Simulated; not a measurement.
# Hf2TiN3: what a guessed cell relaxes into, part 2 of 4

The task: take a trial cell of Hf2TiN3 to zero force and stress.

DFT PBE, scalar-relativistic, plane waves, PAW. The steps go on from the part before.

## Step 3: Coarse relaxation

input.yaml reads:

```yaml
crystal:
  lattice:
    - [3.4138127, 0.0, 0.0]
    - [-1.70690635, 2.95644852, 0.0]
    - [0.0, 0.0, 8.36209919]
  atoms:
    - { symbol: Hf, position: [0.66666667, 0.33333333, 0.83333333] }
    - { symbol: Hf, position: [0.33333333, 0.66666667, 0.16666667] }
    - { symbol: Ti, position: [0.0, 0.0, 0.5], spin: 1.0 }
    - { symbol: "N", position: [0.0, 0.0, 0.0] }
    - { symbol: "N", position: [0.66666667, 0.33333333, 0.33333333] }
    - { symbol: "N", position: [0.33333333, 0.66666667, 0.66666667] }
basis:
  ecutwfc: 420
kpoints:
  mp_grid: { grid: [6, 6, 2] }
hamiltonian:
  xc: pbe
scf:
  occupations: { method: gaussian, width: 0.1 }
  lower_state_search: "off"
output:
  forces: true
  stress: true
  eigenvalues: true
  populations: true
magnetization:
  spin_polarized: true
relax:
  adjacent_minimum: "off"
  f_tol: 0.04
  max_steps: 70
  cell: { stress_tol: 0.4 }
```

Launch:

```bash
$ dft run input.yaml --threads 1 --pin off --max-ram 2560MiB --backend cpu --events-out ev --progress --plain --runs-dir out
```

Output:

```text
Warning: RAYON_NUM_THREADS=1 ignored (pool sized by the plan → 1); use --threads N
Engine: dft, x86_64-unknown-linux-gnu
Pseudopotentials: kind: paw
Pseudopotential: Hf, paw, valence charge 26, recommended cutoff 420 eV (normal), Hf.paw
Pseudopotential: Ti, paw, valence charge 12, recommended cutoff 420 eV (normal), Ti.paw
Pseudopotential: N, paw, valence charge 5, recommended cutoff 420 eV (normal), N.paw
Functional definition: PBE
  parameter kappa = 0.804
  parameter beta = 0.06672455060314922
  exchange = pbe_x(kappa = kappa, mu = beta*pi^2/3)
  correlation = pbe_c(beta = beta)
Crystal: 6 atoms, lattice volume = 84.397 Å³
Basis set: ecut = 420 eV, 1647 PW (Γ), exchange–correlation on 48×48×120 points (8 copies of the dense FFT grid, shifted against one another)
Bands: 48, of which v1, the nominal top of the filled ones, is band 40 counted from 1 (39 counted from 0)
Symmetry: 12 space group operations
Space group: P-3m1 (ITA 164), of the structure as read, at distance tolerance 4.4e-5 Å
Magnetic group: BNS 164.85 (UNI 1315), of the structure as read, at distance tolerance 4.4e-5 Å
k-points: 14 of 72
Non-local potential: Hf, projectors of the file, l = 0: 3, l = 1: 2, l = 2: 2, l = 3: 3
Non-local potential: Ti, projectors of the file, l = 0: 3, l = 1: 2, l = 2: 3, l = 3: 1
Non-local potential: N, projectors of the file, l = 0: 2, l = 1: 2, l = 2: 1
PAW form: soft (Blöchl's): semilocal exchange-correlation on the pseudo side does not see the compensation charge
PAW one-centre angular grid: Hf, 590 points (default); XC on 64 Gauss nodes
PAW one-centre angular grid: Ti, 590 points (default); XC on 64 Gauss nodes
PAW one-centre angular grid: N, 110 points (default); XC on 64 Gauss nodes
Initial density: superposition of atomic densities (chi_scale 0.1, normalization cell, long waves kept (reshape's long-wave potential 0.70 eV rms))
Starting moments: Σ|m| = 1 μB on 1 of 6 sites
Initial wavefunctions: pseudopotential atomic-orbital guess
Functional: x = pbe(κ = 0.804, μ = 0.2195149727645171), c = pbe(β = 0.06672455060314922)
SCF iter   1: F=—  HF=-35104.592678 eV  |F-HF|=—  |Δ(HF+E_count)|=         —  Δρ=7.21e-2 (↑7.21e-2 ↓3.04e-2)  dr2=3.55e1  dr2_m=5.89e-1  M=0.186 μB ∫|m|=0.252 μB  β_m=0.30  ethr=3.10e-3  ⟨swp⟩=4.2  Hψ=3963  notcnv=0
preconditioner: auto → Kerker (q_TF=auto, 2.698 Å⁻¹)  [metal: Δε(μ)=0.010 eV  Ē_g=18.186 eV  σ=0.100 eV  W_gap=0.06  n_scr=36 (ndim 8)  ℏωp=34.5 eV  f_vac=0.000  D(μ)=5.30/eV (n_scr^D=50)]
spin=Collinear: Kerker preconditioning applied to the charge; magnetization (m = ρ↑ − ρ↓) channel mixes plain (no charge-response kernel on spin).
SCF iter   2: F=—  HF=-35102.525932 eV  |F-HF|=—  |Δ(HF+E_count)|=    2.07e0  Δρ=3.63e-2 (↑3.63e-2 ↓2.05e-2)  dr2=1.21e1  dr2_m=1.77e-1  M=0.304 μB ∫|m|=0.371 μB  β_m=0.30  ethr=3.10e-3  ⟨swp⟩=3.0  Hψ=3054  notcnv=0  defer=54
SCF iter   3: F=—  HF=-35102.166430 eV  |F-HF|=—  |Δ(HF+E_count)|=   3.60e-1  Δρ=3.20e-2 (↑3.00e-2 ↓3.20e-2)  dr2=4.09e0  dr2_m=8.85e-3  M=0.552 μB ∫|m|=0.622 μB  β_m=1.00  ethr=3.10e-3  ⟨swp⟩=3.6  Hψ=3205  notcnv=0  defer=41
SCF iter   4: F=—  HF=-35108.586156 eV  |F-HF|=—  |Δ(HF+E_count)|=    6.42e0  Δρ=8.36e-2 (↑8.36e-2 ↓5.46e-2)  dr2=4.66e1  dr2_m=1.86e-1  M=0.045 μB ∫|m|=0.090 μB  β_m=0.30  ethr=3.10e-3  ⟨swp⟩=3.9  Hψ=3795  notcnv=0  defer=47
SCF iter   5: F=—  HF=-35102.948629 eV  |F-HF|=—  |Δ(HF+E_count)|=    5.64e0  Δρ=4.37e-2 (↑4.37e-2 ↓2.85e-2)  dr2=1.33e1  dr2_m=4.93e-2  M=0.208 μB ∫|m|=0.239 μB  β_m=0.30  ethr=3.10e-3  ⟨swp⟩=3.5  Hψ=3230  notcnv=0  defer=64
SCF iter   6: F=—  HF=-35101.905455 eV  |F-HF|=—  |Δ(HF+E_count)|=    1.04e0  Δρ=1.80e-2 (↑1.80e-2 ↓9.71e-3)  dr2=1.55e0  dr2_m=1.59e-2  M=0.173 μB ∫|m|=0.225 μB  β_m=0.30  ethr=3.10e-3  ⟨swp⟩=3.4  Hψ=3191  notcnv=0  defer=42
SCF iter   7: F=—  HF=-35101.815274 eV  |F-HF|=—  |Δ(HF+E_count)|=   9.02e-2  Δρ=9.55e-3 (↑9.55e-3 ↓3.84e-3)  dr2=3.94e-1  dr2_m=7.87e-3  M=0.167 μB ∫|m|=0.216 μB  β_m=0.30  ethr=1.96e-3  ⟨swp⟩=2.1  Hψ=1539  notcnv=0  defer=40
SCF iter   8: F=—  HF=-35101.822200 eV  |F-HF|=—  |Δ(HF+E_count)|=   6.93e-3  Δρ=1.08e-2 (↑1.08e-2 ↓5.42e-3)  dr2=5.88e-1  dr2_m=6.40e-3  M=0.145 μB ∫|m|=0.190 μB  β_m=0.30  ethr=4.99e-4  ⟨swp⟩=1.7  Hψ=1366  notcnv=0  defer=43
SCF iter   9: F=—  HF=-35101.788730 eV  |F-HF|=—  |Δ(HF+E_count)|=   3.35e-2  Δρ=2.10e-3 (↑1.99e-3 ↓2.10e-3)  dr2=1.66e-3  dr2_m=2.91e-3  M=0.142 μB ∫|m|=0.185 μB  β_m=1.00  ethr=4.99e-4  ⟨swp⟩=2.0  Hψ=1508  notcnv=0  defer=43
SCF iter  10: F=—  HF=-35101.790275 eV  |F-HF|=—  |Δ(HF+E_count)|=   1.55e-3  Δρ=1.20e-3 (↑1.20e-3 ↓9.26e-4)  dr2=1.23e-3  dr2_m=6.82e-4  M=0.106 μB ∫|m|=0.143 μB  β_m=0.30  ethr=2.10e-6  ⟨swp⟩=2.0  Hψ=2402  notcnv=0  defer=44
SCF iter  11: F=—  HF=-35101.791035 eV  |F-HF|=—  |Δ(HF+E_count)|=   7.60e-4  Δρ=1.05e-3 (↑1.05e-3 ↓9.37e-4)  dr2=1.85e-4  dr2_m=7.18e-4  M=0.096 μB ∫|m|=0.130 μB  β_m=0.30  ethr=1.55e-6  ⟨swp⟩=2.0  Hψ=2400  notcnv=0  defer=44
Mixer restart at iter 11: flushing history
spin-set hold released at iteration 11 (site moments contracting): the magnetisation degrees of freedom join the quasi-Newton model from the next iteration; the mixer history was flushed
SCF iter  12: F=—  HF=-35101.791512 eV  |F-HF|=—  |Δ(HF+E_count)|=   4.78e-4  Δρ=9.99e-4 (↑9.13e-4 ↓9.99e-4)  dr2=4.89e-5  dr2_m=6.88e-4  M=0.086 μB ∫|m|=0.118 μB  β_m=0.59  ethr=2.34e-7  ⟨swp⟩=1.6  Hψ=1426  notcnv=0  defer=44
SCF iter  13: F=—  HF=-35101.792682 eV  |F-HF|=—  |Δ(HF+E_count)|=   1.17e-3  Δρ=1.11e-3 (↑1.11e-3 ↓3.98e-4)  dr2=1.18e-3  dr2_m=4.18e-4  M=0.055 μB ∫|m|=0.077 μB  β_m=0.81  ethr=6.19e-8  ⟨swp⟩=2.6  Hψ=2490  notcnv=0  defer=45
SCF iter  14: F=—  HF=-35101.793191 eV  |F-HF|=—  |Δ(HF+E_count)|=   5.09e-4  Δρ=3.61e-4 (↑2.13e-4 ↓3.61e-4)  dr2=7.64e-5  dr2_m=6.02e-5  M=0.019 μB ∫|m|=0.028 μB  β_m=0.91  ethr=6.19e-8  ⟨swp⟩=2.6  Hψ=2521  notcnv=0  defer=45
SCF iter  15: F=—  HF=-35101.793288 eV  |F-HF|=—  |Δ(HF+E_count)|=   9.70e-5  Δρ=1.45e-4 (↑1.45e-4 ↓1.21e-4)  dr2=4.12e-5  dr2_m=5.62e-6  M=0.007 μB ∫|m|=0.011 μB  β_m=0.81  ethr=6.19e-8  ⟨swp⟩=2.1  Hψ=2429  notcnv=0  defer=45
SCF iter  16: F=—  HF=-35101.793290 eV  |F-HF|=—  |Δ(HF+E_count)|=   1.55e-6  Δρ=5.75e-5 (↑5.75e-5 ↓4.26e-5)  dr2=1.67e-6  dr2_m=1.70e-6  M=0.004 μB ∫|m|=0.006 μB  β_m=0.90  ethr=5.22e-8  ⟨swp⟩=2.0  Hψ=2059  notcnv=0  defer=45
SCF iter  17: F=—  HF=-35101.793295 eV  |F-HF|=—  |Δ(HF+E_count)|=   5.64e-6  Δρ=3.14e-5 (↑2.43e-5 ↓3.14e-5)  dr2=7.85e-7  dr2_m=3.96e-7  M=0.001 μB ∫|m|=0.002 μB  β_m=0.78  ethr=2.11e-9  ⟨swp⟩=2.6  Hψ=2555  notcnv=0  defer=45
SCF iter  18: F=—  HF=-35101.793295 eV  |F-HF|=—  |Δ(HF+E_count)|=   1.34e-8  Δρ=1.75e-5 (↑1.58e-5 ↓1.75e-5)  dr2=7.84e-7  dr2_m=1.52e-7  M=0.000 μB ∫|m|=0.001 μB  β_m=0.89  ethr=9.94e-10  ⟨swp⟩=2.4  Hψ=2436  notcnv=0  defer=45
SCF iter  19: F=—  HF=-35101.793296 eV  |F-HF|=—  |Δ(HF+E_count)|=   5.09e-7  Δρ=6.94e-6 (↑6.94e-6 ↓5.96e-6)  dr2=1.29e-7  dr2_m=2.23e-8  M=0.000 μB ∫|m|=0.000 μB  β_m=0.94  ethr=9.93e-10  ⟨swp⟩=2.0  Hψ=2341  notcnv=0  defer=45
iter 20 did not close the SCF: its close was put off for a magnetic moment that had not settled (scf_convergence_deferred on its scf_iter line)
SCF iter  20: F=-35101.793296 eV  HF=-35101.793296 eV  |F-HF|=1.13e-8  |Δ(HF+E_count)|=   4.06e-8  Δρ=1.49e-6 (↑1.07e-6 ↓1.49e-6)  dr2=1.07e-8  dr2_m=4.54e-10  M=0.000 μB ∫|m|=0.000 μB  β_m=0.91  ethr=1.27e-10  ⟨swp⟩=10.4  Hψ=5320  notcnv=0
iter 21 did not close the SCF: its close was put off until two iterations running show no level that it waits for move by more than its bar (scf_convergence_deferred on its scf_iter line)
SCF iter  21: F=-35101.793296 eV  HF=-35101.793296 eV  |F-HF|=3.10e-9  |Δ(HF+E_count)|=   1.40e-9  Δρ=8.60e-7 (↑8.60e-7 ↓5.67e-7)  dr2=3.06e-9  dr2_m=5.94e-11  M=-0.000 μB ∫|m|=0.000 μB  β_m=0.84  ethr=1.35e-11  ⟨swp⟩=1.0  Hψ=3861  notcnv=0
SCF iter  22: F=-35101.793296 eV  HF=-35101.793296 eV  |F-HF|=5.24e-10  |Δ(HF+E_count)|=  5.82e-11  Δρ=4.46e-7 (↑2.79e-7 ↓4.46e-7)  dr2=4.60e-10  dr2_m=1.78e-11  M=-0.000 μB ∫|m|=0.000 μB  ethr=3.88e-12  ⟨swp⟩=1.1  Hψ=3475  notcnv=0
WARN: the starting moments were not kept: the SCF closed with an absolute magnetisation of 1.9e-5 μB, where they sum to 1 μB in size (1 site). That is at most 0.1 of that sum. Measured as dr2_m measures the in/out step, that magnetisation stands 6.8e-11 eV from none, at or under the dr2_threshold of 1.0e-7 eV: it is no larger than a step whose dr2_m would equal this threshold. The system may hold no moment; this SCF shows only that its start led to no more than that. To try another start: raise the starting moments (crystal.atoms[].spin, magnetization.per_species, magnetization.initial_magnetization, or on a non-collinear deck that types none of these the spinor_matrix: blocks that start its atoms; where the total moment is fixed, keep their sum and leave initial_magnetization as it is; typed ones take the place of any that the run laid by itself, positive ones on a crystal's lanthanoids without a Hubbard term where scf.initial_density.shell_occupations: [] is typed) or, if the notice of its spin-set hold's release reads "site moments contracting" or "site moments show no strong build", lengthen the hold (scf.mixing.spin_hold: { on: { confirm: 4 } }). Each may lead to a state that holds a moment. A second SCF, from the converged charge density, with the starting moments and any scf.initial_density.shell_occupations laid on it anew, would have followed, and was not run: the deck does not ask for one (magnetization.retry_lost_moments is false, the default). To let it run, set magnetization.retry_lost_moments: true and run the deck again, where that key's refused combinations let it; where memory then withholds it, that run's warning says so.
SCF 1 converged in 22 iterations: F = -35101.793296 eV  dr2 = 4.60e-10
relax step   1: F+E_penalty+E_count = -35101.79329585 eV  Δ(F+E_penalty+E_count) = +0.000e0 eV  max|allowed force component| = 7.280e-1 eV/Å  Δτ_max = 0.0000 Å  P = -36.770 GPa  Ω = 84.397 Å³  (22 SCF iters, dr2 threshold 1.00e-7 eV, accepted)
[... from here on, the SCF cycles and remarks between the steps are left out ...]
relax step   2: F+E_penalty+E_count = -35103.95074393 eV  Δ(F+E_penalty+E_count) = -2.157e0 eV  max|allowed force component| = 4.505e-1 eV/Å  Δτ_max = 0.0319 Å  P = -17.744 GPa  Ω = 72.715 Å³  energy of the carried Pulay correction = +2.439e-2 eV  (11 SCF iters, dr2 threshold 6.00e-7 eV, accepted)
relax step   3: F+E_penalty+E_count = -35104.21409112 eV  Δ(F+E_penalty+E_count) = -2.633e-1 eV  max|allowed force component| = 1.123e0 eV/Å  Δτ_max = 0.1178 Å  P = +13.126 GPa  Ω = 63.651 Å³  energy of the carried Pulay correction = +4.598e-2 eV  (12 SCF iters, dr2 threshold 6.00e-7 eV, accepted)
relax step   4: F+E_penalty+E_count = -35104.37938878 eV  Δ(F+E_penalty+E_count) = -1.653e-1 eV  max|allowed force component| = 2.171e-1 eV/Å  Δτ_max = 0.0707 Å  P = -1.277 GPa  Ω = 67.002 Å³  energy of the carried Pulay correction = +3.769e-2 eV  (11 SCF iters, dr2 threshold 6.00e-7 eV, accepted)
relax step   5: F+E_penalty+E_count = -35104.38885593 eV  Δ(F+E_penalty+E_count) = -9.467e-3 eV  max|allowed force component| = 5.058e-2 eV/Å  Δτ_max = 0.0243 Å  P = -0.152 GPa  Ω = 66.601 Å³  energy of the carried Pulay correction = +3.867e-2 eV  (8 SCF iters, dr2 threshold 6.00e-7 eV, accepted)
relax step   6: F+E_penalty+E_count = -35104.38928014 eV  Δ(F+E_penalty+E_count) = -4.242e-4 eV  max|allowed force component| = 1.699e-2 eV/Å  Δτ_max = 0.0039 Å  P = -0.002 GPa  Ω = 66.573 Å³  energy of the carried Pulay correction = +3.873e-2 eV  (7 SCF iters, dr2 threshold 1.60e-7 eV, accepted)
relax step   7: F+E_penalty+E_count = -35104.37204513 eV  Δ(F+E_penalty+E_count) = +1.724e-2 eV  max|allowed force component| = 2.003e-2 eV/Å  Δτ_max = 0.0000 Å  P = -0.306 GPa  Ω = 66.573 Å³  stress off target by 4.19e-1 GPa  SCF on the basis re-selected at this cell (its energy is not comparable with the rows above)  (8 SCF iters)
relax step   8: F+E_penalty+E_count = -35104.37247533 eV  Δ(F+E_penalty+E_count) = -4.302e-4 eV  max|allowed force component| = 1.647e-3 eV/Å  Δτ_max = 0.0021 Å  P = +0.057 GPa  Ω = 66.474 Å³  energy of the carried Pulay correction = +3.066e-4 eV  (6 SCF iters, dr2 threshold 4.38e-7 eV, accepted)
relax step   9: F+E_penalty+E_count = -35104.37223006 eV  Δ(F+E_penalty+E_count) = +2.453e-4 eV  max|allowed force component| = 1.327e-3 eV/Å  Δτ_max = 0.0000 Å  P = +0.053 GPa  Ω = 66.474 Å³  stress off target by 1.28e-1 GPa  SCF on the basis re-selected at this cell (its energy is not comparable with the rows above)  (4 SCF iters)
basis re-selected at this cell: Δ(F+E_penalty+E_count) = +2.453e-4 eV, ΔP = -0.004 GPa vs the last step (what re-selecting the basis moved, of the pressure what is left beyond the Pulay correction that the steps carried, after the strain that the cell walked since its last selection, with what the two solves' SCF thresholds leave and, on support functions, any second-order correction that the steps lacked; it is no measure of the basis error at this ecutwfc). This SCF's stress stands 1.28e-1 GPa from its target on what of the cell is left free (relax.cell.stress_tol is 4.00e-1 GPa) and its largest allowed force component is 1.33e-3 eV/Å (relax.f_tol is 4.00e-2 eV/Å): within both
SCF converged after 4 iterations
Magnetization: 0.0000 μB (39.5000 up, 39.5000 down)
Absolute magnetization: 0.0000 μB (∫|ρ↑−ρ↓|, with the PAW one-centre terms)
Spin contamination: 0.0000 ħ² per cell (⟨S²⟩ above its minimum at these occupations)
Per-site moments (μB) at R_I (Å): [(3.532756918842588e-8, 0.922800454095495), (3.5327569323248864e-8, 0.9228004540954948), (7.351538211525442e-7, 0.902780128192186), (1.760904839513068e-8, 0.9337168802704142), (-7.612046644414638e-8, 0.9027801281921864), (-7.612046657107838e-8, 0.902780128192186)]
Free energy (F): -35104.372230 eV
Harris-Foulkes:  -35104.372230 eV  (|F-HF|=2.18e-9)
Internal energy: -35104.358486 eV  (E = F + TS)
E sigma→0 (E₀):  -35104.365358 eV
Entropy (-TS):   -0.013744 eV (-2.291 meV/atom)
Fermi energy:    21.409684 eV
--- Per-component energies (eV) ---
  E_band       = 197.309040
  E_kinetic    = 1517.529975
  E_local      = -11416.594377  (includes V_loc(G=0)·N_el)
  E_nonlocal   = -2344.800996
  E_hartree    = 5356.006926
  E_xc         = -882.530050
  E_vxc        = -890.332921  (∫ρ·V_xc dr)
  E_paw        = -15283.779905  (= ΣΔE_a)
  E_vpaw       = 2619.494014  (= ΣTr[D̂ρ^β])
  E_aug_tail   = 0.000401  (compensation charges beyond the density's cutoff)
  E_ewald      = -12050.190460
  E_smearing   = -0.013744  (= −TS)
  E_closure    = 0.000000  (closes the sum)
  Σ components = -35104.372230   (vs F -35104.372230, Δ=0.00e0)
--- Forces (eV/Å), atoms counted from 1 ---
  atom   1  Hf    -0.00000000     0.00000000     0.00117604
  atom   2  Hf     0.00000000    -0.00000000    -0.00117604
  atom   3  Ti     0.00000000    -0.00000000     0.00000000
  atom   4  N      0.00000000     0.00000000     0.00000000
  atom   5  N     -0.00000000     0.00000000    -0.00132748
  atom   6  N      0.00000000    -0.00000000     0.00132748
  max |Σ_I F_I| component: 4.63e-18 eV/Å
--- Stress (GPa, compression-positive) ---
        0.016373       0.000000       0.000000
        0.000000       0.016373       0.000000
        0.000000       0.000000       0.127728
  P = ⅓ Tr σ = 0.0535 GPa (0.535 kbar)
--- Band table (eV; the first three rows and the last of 28) ---
  k-point 0 ↑: bands = ["-41.2386", "-41.2135", "-36.4803", "-12.8215", "-12.6219", "-12.6219", "-10.3646", "-9.8949", "-9.6922", "-9.6922", "-9.6592", "-9.6592", "4.1585", "5.9125", "5.9734", "8.8399", "8.8423", "8.8423", "8.8659", "8.8721", "8.8790", "8.8790", "8.9090", "8.9090", "8.9314", "8.9314", "8.9370", "8.9472", "8.9482", "13.9390", "14.3749", "16.0380", "16.0380", "16.1988", "16.1988", "18.8134", "18.8134", "18.8372", "20.9193", "20.9193", "21.0021", "22.4900", "22.4900", "22.5123", "23.1316", "23.2041", "23.2041", "23.8561"]
[... 3 lines left out ...]
--- Relaxed structure (7 steps of the walk, 7 accepted, 2 SCFs on fresh bases) ---
  F+E_penalty+E_count = -35104.37223006 eV   max|allowed force component| = 1.327e-3 eV/Å   (the final SCF, on the basis selected at the relaxed cell)
  cell:  # Å, volume = 66.4739 Å³
    - [3.1553469368560156, -5.5958813983479107e-33, -3.1976465133416634e-33]
    - [-1.5776734684280078, 2.7326106050707226, -8.242644670962082e-34]
    - [-7.832602335796826e-33, -6.853527043822225e-33, 7.709502027316145]
  atoms:
    - { symbol: Hf, position: [0.6666666666666666, 0.33333333333333337, 0.8257366653548576] }
    - { symbol: Hf, position: [0.33333333333333337, 0.6666666666666667, 0.17426333464514257] }
    - { symbol: Ti, position: [4.0297455961463295e-32, 4.060602860093242e-33, 0.5000000000000001] }
    - { symbol: N, position: [2.1071560244789788e-32, 2.974880170228739e-33, -1.0542197943230523e-81] }
    - { symbol: N, position: [0.6666666666666666, 0.33333333333333337, 0.3426788816904608] }
    - { symbol: N, position: [0.33333333333333337, 0.6666666666666667, 0.6573211183095392] }
--- Löwdin populations: 6 sites ---
  site symbol       q [e]    m [muB]
     0     Hf     25.2780     0.0000
     1     Hf     25.2780     0.0000
     2     Ti     11.1180     0.0000
     3      N      5.6834     0.0000
     4      N      5.7325    -0.0000
     5      N      5.7325    -0.0000
  spilling = 0.002248 (of n_electrons = 79.000000)
```

Wall time 79 s (1 thread of Intel Xeon at 2.70GHz, shared host); peak memory 0.49 GiB.

Relaxation path:

```
step  E - E(step 1) (eV/cell)  largest force component (eV/Å)  pressure (GPa)  volume (Å³)
   1                   0.0000                          0.7280          -36.77        84.40
   2                  -2.1574                          0.4505          -17.74        72.72
   3                  -2.4208                          1.1228           13.13        63.65
   4                  -2.5861                          0.2171           -1.28        67.00
   5                  -2.5956                          0.0506           -0.15        66.60
   6                  -2.5960                          0.0170            0.00        66.57
   7                  -2.5787                          0.0200           -0.31        66.57
   8                  -2.5792                          0.0016            0.06        66.47
   9                  -2.5789                          0.0013            0.05        66.47
```

Step 1 is the start. Steps 7, 9 each repeat the geometry before them on a plane-wave basis chosen anew, so the energy can jump there without any move.

|  | before | after | change |
| --- | --- | --- | --- |
| a (Å) | 3.414 | 3.155 | -7.6 % |
| b (Å) | 3.414 | 3.155 | -7.6 % |
| c (Å) | 8.362 | 7.710 | -7.8 % |
| volume (Å³/atom) | 14.07 | 11.08 | -21.2 % |
| shortest distance (Å) | 2.414 | 2.189 | -9.3 % |
| space group (0.01 Å) | P-3m1 | P-3m1 | same |

The run keeps the 12 symmetry operations of the start, so it could not have lowered the symmetry.

By site:

```
atom  Löwdin electrons
 Hf1             25.28
 Hf2             25.28
 Ti3             11.12
  N4              5.68
  N5              5.73
  N6              5.73
```

The Löwdin counts miss 0.18 of the 79 electrons, which the atomic orbitals do not span, so they are no charges.

[end of part 2 of 4]
